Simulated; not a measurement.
# La in [Xe] 5d1 6s2: an all-electron calculation

Wanted: eigenvalues, radial structure and energy terms of neutral lanthanum.

Program: a radial shooting solver on a logarithmic mesh, Libxc functionals. Level of theory: scalar-relativistic Kohn-Sham, PBEsol, spin-polarised, spherical densities, finite nucleus; open shells are filled with parallel spins first. These are calculated values, not measurements, unless marked.

**1. The system**

* element: lanthanum (Z = 57)
* charge: 0
* electrons: 57
* configuration: [Xe] 5d1 6s2
* nuclear rms radius: 4.855 fm

Outer shells as boxes (Hund's rule):

La
```
[Xe] core
5d [↑ ][  ][  ][  ][  ]
6s [↑↓]
```

**2. The run**

Settings of this run:

```text
Z 57
configuration [Xe] 5d1 6s2
relativity scalar-relativistic
functional pbe_sol,pbe_sol
spin polarised
nucleus finite rms 4.855 fm
c 137.035999084
```

Started as:

```sh
python run_ks.py task.json out
```

All runs below come from this command, one after another.

**Question.** What will this run give?

**Answer**, as computed:

```
                        quantity                     value
                    total energy        -8489.6359 hartree
exchange-correlation share of it                    2.35 %
                            −T/E                    1.0576
          highest occupied level          5d up, -3.324 eV
    most extended occupied level  6s down, <r> = 4.46 bohr
 radius at density 0.001 e/bohr³                 5.48 bohr
    maxima of the radial density                         4
         ionisation energy, NIST           5.577 (exp.) eV
```

6 principal shells are occupied and 4 maxima appear in the radial density; where shells overlap, one shows as a shoulder or not at all. Relativity lifts −T/E to 1.058. The top level binds by 3.324 eV, 60 % of the NIST ionisation energy of 5.577 eV; the potential of a semilocal functional falls off too fast, so its top eigenvalue is too shallow. Open shells are spherical and high-spin; term and fine-structure splittings are not resolved. Spin-orbit splitting is averaged out at the scalar-relativistic level.

**Sources of the measured values.**

From NIST: ionisation energy of La 5.5769 ± 0.0006 eV.

Run time: the run behind this took 0.28 s (wall time) on one thread (processor not recorded).
